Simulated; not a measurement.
# Rb2CO3: a single-point run

Wanted: field gradients for Rb2CO3.

Program: an electronic-structure code. Level of theory: Kohn-Sham DFT, with the functional, basis and potentials that each input names (as first typed). These are calculated values, not measurements.

### Step 1. Starting point

The structure is monoclinic, space group P2_1/c (No. 14). The conventional cell has a = 5.875 Å, b = 10.129 Å, c = 7.307 Å, α = 90.00°, β = 97.29°, γ = 90.00°. Rb (site symmetry 1) is surrounded by 6 O at 2.76 to 3.13 Å. Rb (site symmetry 1) has 9 O at 2.96 to 3.42 Å and 4 C at 3.34 to 3.45 Å as nearest neighbours. C (site symmetry 1) has 3 O at 1.28 Å as nearest neighbours. O (site symmetry 1) is surrounded by 1 C at 1.28 Å.

As a file:

```xyz
24
Lattice="5.8745 0.0000 0.0000 0.0000 10.1290 0.0000 -0.9275 0.0000 7.2481" Properties=species:S:1:pos:R:3 pbc="T T T"
Rb    1.0501    7.7548    3.7944
Rb    3.4332    2.6903    7.0778
Rb    3.8970    2.3742    3.4537
Rb    1.5138    7.4387    0.1703
Rb    0.7762    4.2299    5.0991
Rb    3.7071    9.2944    5.7732
Rb    4.1708    5.8991    2.1491
Rb    1.2399    0.8346    1.4750
C     1.1698    4.2299    1.7707
C     4.2410    9.2944    1.8534
C     3.7772    5.8991    5.4774
C     0.7060    0.8346    5.3948
O     0.1016    3.5441    1.9331
O     5.3092    8.6086    1.6910
O     4.8454    6.5849    5.3151
O    -0.3622    1.5204    5.5572
O     1.2198    5.4423    2.1788
O     4.1910    0.3778    1.4453
O     3.7272    4.6867    5.0694
O     0.7560    9.7512    5.8029
O     2.1874    3.7042    1.2003
O     3.2234    8.7687    2.4238
O     2.7596    6.4248    6.0479
O     1.7236    1.3603    4.8244
```

### Step 2. Running it

input.yaml

```yaml
crystal:
  lattice:
    - [5.8745, 0.0, 0.0]
    - [0.0, 10.129, 0.0]
    - [-0.927493488, 0.0, 7.2481486183]
  atoms:
    - { symbol: Rb, position: [0.2614, 0.7656, 0.5235] }
    - { symbol: Rb, position: [0.7386, 0.2656, 0.9765] }
    - { symbol: Rb, position: [0.7386, 0.2344, 0.4765] }
    - { symbol: Rb, position: [0.2614, 0.7344, 0.0235] }
    - { symbol: Rb, position: [0.2432, 0.4176, 0.7035] }
    - { symbol: Rb, position: [0.7568, 0.9176, 0.7965] }
    - { symbol: Rb, position: [0.7568, 0.5824, 0.2965] }
    - { symbol: Rb, position: [0.2432, 0.0824, 0.2035] }
    - { symbol: C, position: [0.2377, 0.4176, 0.2443] }
    - { symbol: C, position: [0.7623, 0.9176, 0.2557] }
    - { symbol: C, position: [0.7623, 0.5824, 0.7557] }
    - { symbol: C, position: [0.2377, 0.0824, 0.7443] }
    - { symbol: O, position: [0.0594, 0.3499, 0.2667] }
    - { symbol: O, position: [0.9406, 0.8499, 0.2333] }
    - { symbol: O, position: [0.9406, 0.6501, 0.7333] }
    - { symbol: O, position: [0.0594, 0.1501, 0.7667] }
    - { symbol: O, position: [0.2551, 0.5373, 0.3006] }
    - { symbol: O, position: [0.7449, 0.0373, 0.1994] }
    - { symbol: O, position: [0.7449, 0.4627, 0.6994] }
    - { symbol: O, position: [0.2551, 0.9627, 0.8006] }
    - { symbol: O, position: [0.3985, 0.3657, 0.1656] }
    - { symbol: O, position: [0.6015, 0.8657, 0.3344] }
    - { symbol: O, position: [0.6015, 0.6343, 0.8344] }
    - { symbol: O, position: [0.3985, 0.1343, 0.6656] }
kpoints:
  mp_grid: { grid: [4, 3, 3] }
scf:
  occupations: { method: fermi_dirac, width: 0.02 }
  max_iter: 75
hamiltonian:
  xc: pbe
  pseudopotentials: { kind: paw }
  hubbard: { sites: [{ species: Rb, l: f, u_eff: 30.0 }] }
output:
  forces: true
  stress: true
  populations: true
  efg:
    quadrupole_moments_barn: { Rb: 0.1335, O: -0.02558 }
    contact_densities: true
```

Launch:

```console
$ dft run input.yaml --threads 1 --pin off --max-ram 3072MiB --backend cpu --events-out ev --progress --plain --runs-dir out
```

Log:

```text
Error: inconsistent input (hamiltonian.hubbard.sites[].l, hamiltonian.hubbard.sites[].shell): the file of Rb doesn't list 4f, and it can't be added: PBE doesn't bind the shell 4f of the free atom, whose level lies at +0.84 eV. Type an atom or ion with it (hamiltonian.pseudopotentials.projection_atoms), take another file or name another shell
```

Wall time 0.09 s (1 thread, shared host); peak memory 0.09 GiB.

### Step 3. Reading the log

The program refused the input before any cycle. The line that matters: «inconsistent input (hamiltonian.hubbard.sites[].l, hamiltonian.hubbard.sites[].shell): the file of Rb doesn't list 4f, and it can't be added: PBE doesn't bind the shell 4f of the free atom, whose level lies at +0.84 eV ...»

The suspect setting: hamiltonian.hubbard.sites is [{species: Rb, l: f, u_eff: 30.0}]. The Hubbard term names a species or shell that the system's potentials don't have.

What to do: delete hamiltonian.hubbard.sites.

### Step 4. Again, with the input mended

Level of this run: DFT, PBE, plane-wave PAW, default files, scalar-relativistic.

Other changes include scf.max_iter.

input.yaml, as its differences from that of step 2:

```diff
@@ -34,3 +34,2 @@
   occupations: { method: fermi_dirac, width: 0.02 }
-  max_iter: 75
 hamiltonian:
@@ -38,3 +37,2 @@
   pseudopotentials: { kind: paw }
-  hubbard: { sites: [{ species: Rb, l: f, u_eff: 30.0 }] }
 output:
```

Launch:

```console
$ dft run input.yaml --threads 1 --pin off --max-ram 3072MiB --backend cpu --events-out ev --progress --plain --runs-dir out
```

Excerpt of the output:

```text
[...]
Basis set: ecut = 420 eV, 8443 PW (Γ), exchange–correlation on 80×144×100 points (8 copies of the dense FFT grid, shifted against one another)
[...]
k-points: 14 of 36
[...]
SCF iter   1: F=—  HF=-33963.646170 eV  |F-HF|=—  |Δ(HF+E_count)|=         —  Δρ=1.08e-3  dr2=3.34e-3  ethr=1.77e-3  ⟨swp⟩=7.3  Hψ=6880  notcnv=0  defer=70
preconditioner: auto → Resta (q_TF=auto, 2.313 Å⁻¹)  ε∞=3.1  [insulator: Δε(μ)=3.599 eV  Ē_g=14.825 eV  σ=0.020 eV  W_gap=1.00  n_scr=96 (ndim 8)  ℏωp=21.5 eV  f_vac=0.085  D(μ)=0.00/eV (n_scr^D=0)  ε∞_Penn≈3.1]
SCF iter   2: F=—  HF=-33963.650366 eV  |F-HF|=—  |Δ(HF+E_count)|=   4.20e-3  Δρ=6.21e-4  dr2=9.95e-4  ethr=2.09e-6  ⟨swp⟩=3.3  Hψ=3260  notcnv=0  defer=245
[...]
SCF iter   7: F=—  HF=-33963.652981 eV  |F-HF|=—  |Δ(HF+E_count)|=   5.88e-7  Δρ=8.54e-6  dr2=2.45e-7  ethr=6.25e-11  ⟨swp⟩=13.0  Hψ=8940  notcnv=0
SCF iter   8: F=-33963.652981 eV  HF=-33963.652981 eV  |F-HF|=5.44e-9  |Δ(HF+E_count)|=   4.18e-8  Δρ=2.53e-6  dr2=1.92e-8  ethr=6.25e-11  ⟨swp⟩=3.0  Hψ=5198  notcnv=0
[...]
SCF converged after 8 iterations
Free energy (F): -33963.652981 eV
[...]
E sigma→0 (E₀):  -33963.652981 eV
Fermi energy:    6.382096 eV
[...]
  P = ⅓ Tr σ = 4.0288 GPa (40.288 kbar)
[...]
```

It took 35 s on 1 thread of an x86-64 CPU, shared host; peak memory 0.9 GiB.

Like atoms gathered into sites:

| site | atoms | first shell | V_zz (10²¹ V/m²) | η | C_Q (MHz) |
| --- | --- | --- | --- | --- | --- |
| Rb1 | 1, 2, 3, 4 | 6 O at 2.76–3.13 Å | 2.77 | 0.48 | 8.95 (⁸⁷Rb) |
| Rb5 | 5, 6, 7, 8 | 9 O at 2.96–3.42 Å; also 3 C at 3.34–3.41 Å | 6.07 | 0.17 | 19.6 (⁸⁷Rb) |
| C | 9, 10, 11, 12 | 3 O at 1.28 Å | 2.67 | 0.03 | – |
| O13 | 13, 14, 15, 16 | 1 C at 1.28 Å; also 5 Rb at 2.79–3.31 Å | -11.61 | 0.92 | 7.18 (¹⁷O) |
| O17 | 17, 18, 19, 20 | 1 C at 1.28 Å; also 5 Rb at 2.83–3.19 Å | -11.66 | 0.91 | 7.21 (¹⁷O) |
| O21 | 21, 22, 23, 24 | 1 C at 1.28 Å; also 4 Rb at 2.76–3.13 Å | -11.85 | 0.86 | 7.33 (¹⁷O) |

V_zz is the principal component of the electric field gradient with the largest magnitude, η = (V_xx − V_yy)/V_zz and C_Q = eQV_zz/h. Nuclear quadrupole moments: year-2017 set (Pyykkö). A dash under C_Q marks elements without a common quadrupolar isotope.

### Step 5. What came out

```
                           quantity                     value
                          first try                   refused
                              cause      U on a missing shell
                         second try   converged, 8 SCF cycles
energy (zero set by the potentials)            -33963.6530 eV
                           pressure                  4.03 GPa
                    gap on the mesh                   3.60 eV
                      largest force                1.472 eV/Å
               largest V_zz in size  11.85 × 10²¹ V/m² at O21
```

The second try converges in 8 SCF cycles. The largest force in the second run is 1.472 eV/Å, so the atoms are not at their relaxed places.

The gaps are Kohn-Sham values of a semilocal functional, not quasiparticle or optical gaps. Such gaps usually fall short of the measured ones.
